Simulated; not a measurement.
Program: an electronic-structure code.

The input (input.yaml):

```yaml
accuracy: low
crystal:
  lattice:
    - [3.732051, 2.154701, 5.890993]
    - [-3.732051, 2.154701, 5.890993]
    - [0.0, -4.309401, 5.890993]
  atoms:
    - { symbol: K, position: [0.0, 0.0, 0.0] }
    - { symbol: Fe, position: [0.5, 0.0, 0.0], spin: 2.5 }
    - { symbol: Fe, position: [0.0, 0.5, 0.0], spin: 2.5 }
    - { symbol: Fe, position: [0.0, 0.0, 0.5], spin: 2.5 }
    - { symbol: H, position: [0.306, 0.306, 0.727] }
    - { symbol: H, position: [0.727, 0.306, 0.306] }
    - { symbol: H, position: [0.306, 0.727, 0.306] }
    - { symbol: H, position: [0.273, 0.694, 0.694] }
    - { symbol: H, position: [0.694, 0.694, 0.273] }
    - { symbol: H, position: [0.694, 0.273, 0.694] }
    - { symbol: Se, position: [0.31151, 0.31151, 0.31151] }
    - { symbol: Se, position: [0.68849, 0.68849, 0.68849] }
    - { symbol: O, position: [0.4036, 0.4036, 0.4036] }
    - { symbol: O, position: [0.5964, 0.5964, 0.5964] }
    - { symbol: O, position: [0.5202, 0.1587, 0.1587] }
    - { symbol: O, position: [0.1587, 0.5202, 0.1587] }
    - { symbol: O, position: [0.1587, 0.1587, 0.5202] }
    - { symbol: O, position: [0.8413, 0.8413, 0.4798] }
    - { symbol: O, position: [0.8413, 0.4798, 0.8413] }
    - { symbol: O, position: [0.4798, 0.8413, 0.8413] }
    - { symbol: O, position: [0.2645, 0.2645, 0.8871] }
    - { symbol: O, position: [0.8871, 0.2645, 0.2645] }
    - { symbol: O, position: [0.2645, 0.8871, 0.2645] }
    - { symbol: O, position: [0.1129, 0.7355, 0.7355] }
    - { symbol: O, position: [0.7355, 0.7355, 0.1129] }
    - { symbol: O, position: [0.7355, 0.1129, 0.7355] }
magnetization:
  spin_polarized: true
basis:
  ecutwfc: 420.0
kpoints:
  mp_grid: { grid: [2, 2, 2] }
hamiltonian:
  xc: pbesol
scf:
  occupations: { method: fermi_dirac, width: 0.05 }
  lower_state_search: "off"
  max_iter: 66
md:
  timestep: 0.5
  n_steps: 25
  ensemble: nve
  temperature: 1950.0
  initial_velocities: zero
  seed: 221792
  friction: 0.01
```

Launched with:

```bash
$ dft run input.yaml --threads 4 --pin off --max-ram 10240MiB --backend cpu --events-out ev --progress --plain --runs-dir out
```

Question: What happens when this is run?

Answer: The input was rejected before any iteration.

```
Error: 2 input errors — fix all and re-run
  1. invalid value for `md.temperature`: is set but nothing consumes it — an nve run with initial_velocities: zero has no temperature; set ensemble: nvt_langevin / nvt_nose_hoover / npt_langevin, or initial_velocities: maxwell_boltzmann, or drop the field
  2. invalid value for `md.friction`: only applies to ensemble: nvt_langevin or npt_langevin — drop it or switch ensemble
```

Run time: the PBEsol dynamics run behind this (26 atoms in its input) lasted 0.03 s of wall time on 4 threads of Arm Neoverse V1. The host was shared, and the program was a development build.
